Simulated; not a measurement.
# Ionisation of Ir: one atom, several choices of functional

How much does the choice of functional matter for taking an electron from Ir? Both Ir ([Xe] 4f14 5d7 6s2) and Ir⁺ ([Xe] 4f14 5d7 6s1) are run for each choice.

Method: scalar-relativistic Kohn-Sham, spin-unpolarised, spherical densities, finite nucleus. Code: a radial shooting solver on a logarithmic mesh, Libxc functionals.

## (1) The system

```
element       : iridium (Z = 77)
charge        : 0
electrons     : 77
configuration : [Xe] 4f14 5d7 6s2
ion           : Ir⁺, [Xe] 4f14 5d7 6s1
choices       : revPBE; LDA (Slater exchange, Perdew-Zunger correlation); PBE; BP86; PBEsol; exchange-only B88; OLYP
```

The outer shells:

Ir
```
[Xe] core
4f [↑↓][↑↓][↑↓][↑↓][↑↓][↑↓][↑↓]
5d [↑↓][↑↓][↑ ][↑ ][↑ ]
6s [↑↓]
```

Ir⁺
```
[Xe] core
4f [↑↓][↑↓][↑↓][↑↓][↑↓][↑↓][↑↓]
5d [↑↓][↑↓][↑ ][↑ ][↑ ]
6s [↑ ]
```

## (2) revPBE: Ir

The run's settings:

```text
Z 77
configuration [Xe] 4f14 5d7 6s2
relativity scalar-relativistic
functional pbe_r,pbe
spin unpolarised
nucleus finite rms 5.4032 fm
c 137.035999084
```

## (3) revPBE: Ir⁺

Input: that of step 2 with these lines changed.

```diff
@@ -1,3 +1,3 @@
 Z 77
-configuration [Xe] 4f14 5d7 6s2
+configuration [Xe] 4f14 5d7 6s1
 relativity scalar-relativistic
```

## (4) LDA (Slater exchange, Perdew-Zunger correlation): Ir

The run's settings:

```text
Z 77
configuration [Xe] 4f14 5d7 6s2
relativity scalar-relativistic
functional lda,pz
spin unpolarised
nucleus finite rms 5.4032 fm
c 137.035999084
```

## (5) LDA (Slater exchange, Perdew-Zunger correlation): Ir⁺

The run's settings:

```text
Z 77
configuration [Xe] 4f14 5d7 6s1
relativity scalar-relativistic
functional lda,pz
spin unpolarised
nucleus finite rms 5.4032 fm
c 137.035999084
```

## (6) PBE: Ir

The run's settings:

```text
Z 77
configuration [Xe] 4f14 5d7 6s2
relativity scalar-relativistic
functional pbe,pbe
spin unpolarised
nucleus finite rms 5.4032 fm
c 137.035999084
```

## (7) PBE: Ir⁺

The run's settings:

```text
Z 77
configuration [Xe] 4f14 5d7 6s1
relativity scalar-relativistic
functional pbe,pbe
spin unpolarised
nucleus finite rms 5.4032 fm
c 137.035999084
```

## (8) BP86: Ir

The run's settings:

```text
Z 77
configuration [Xe] 4f14 5d7 6s2
relativity scalar-relativistic
functional b88,p86
spin unpolarised
nucleus finite rms 5.4032 fm
c 137.035999084
```

## (9) BP86: Ir⁺

The run's settings:

```text
Z 77
configuration [Xe] 4f14 5d7 6s1
relativity scalar-relativistic
functional b88,p86
spin unpolarised
nucleus finite rms 5.4032 fm
c 137.035999084
```

## (10) PBEsol: Ir

The run's settings:

```text
Z 77
configuration [Xe] 4f14 5d7 6s2
relativity scalar-relativistic
functional pbe_sol,pbe_sol
spin unpolarised
nucleus finite rms 5.4032 fm
c 137.035999084
```

## (11) PBEsol: Ir⁺

Input: that of step 10 with these lines changed.

```diff
@@ -1,3 +1,3 @@
 Z 77
-configuration [Xe] 4f14 5d7 6s2
+configuration [Xe] 4f14 5d7 6s1
 relativity scalar-relativistic
```

## (12) exchange-only B88: Ir

The run's settings:

```text
Z 77
configuration [Xe] 4f14 5d7 6s2
relativity scalar-relativistic
functional b88,
spin unpolarised
nucleus finite rms 5.4032 fm
c 137.035999084
```

## (13) exchange-only B88: Ir⁺

The run's settings:

```text
Z 77
configuration [Xe] 4f14 5d7 6s1
relativity scalar-relativistic
functional b88,
spin unpolarised
nucleus finite rms 5.4032 fm
c 137.035999084
```

## (14) OLYP: Ir

The run's settings:

```text
Z 77
configuration [Xe] 4f14 5d7 6s2
relativity scalar-relativistic
functional optx,lyp
spin unpolarised
nucleus finite rms 5.4032 fm
c 137.035999084
```

## (15) OLYP: Ir⁺

Input: that of step 14 with these lines changed.

```diff
@@ -1,3 +1,3 @@
 Z 77
-configuration [Xe] 4f14 5d7 6s2
+configuration [Xe] 4f14 5d7 6s1
 relativity scalar-relativistic
```

Q: Predict the outcome of this session. Wanted: for each run, functional; E(Ir); Δ-SCF; −ε(HOMO); <r> HOMO; error.

**Answer**, as computed:

```tsv
functional	E(Ir) (hartree)	Δ-SCF (eV)	−ε(HOMO) (eV)	<r> HOMO (bohr)	error (eV)
revPBE	-17824.4727	9.780	6.250	2.901	+0.81
LDA (Slater exchange, Perdew-Zunger correlation)	-17814.0696	10.180	6.588	2.883	+1.21
PBE	-17824.1026	9.875	6.327	2.900	+0.91
BP86	-17826.2217	10.059	6.498	2.887	+1.09
PBEsol	-17819.0604	9.924	6.371	2.885	+0.96
exchange-only B88	-17820.9274	9.122	5.585	2.945	+0.16
OLYP	-17830.4217	9.541	6.017	2.916	+0.57
```

**Reading.** The NIST Atomic Spectra Database lists 8.967 eV (measured). Nearest is exchange-only B88 (+0.16 eV off), farthest LDA (Slater exchange, Perdew-Zunger correlation) (+1.21 eV). The ionisation energies span 1.06 eV, the total energies of Ir 445 eV: most of the change in the total cancels in the difference. Spin polarisation and multiplet splitting are left out, so open shells lie too high by an amount that depends on their filling. Spin-orbit splitting is averaged out at the scalar-relativistic level.

**Sources of the measured values.**

From NIST Atomic Spectra Database: ionisation energy of Ir 8.96702 eV.

Timing: 14 timed runs behind this took 0.16 to 0.17 s of wall time each (median 0.16 s), on one thread (processor not recorded).
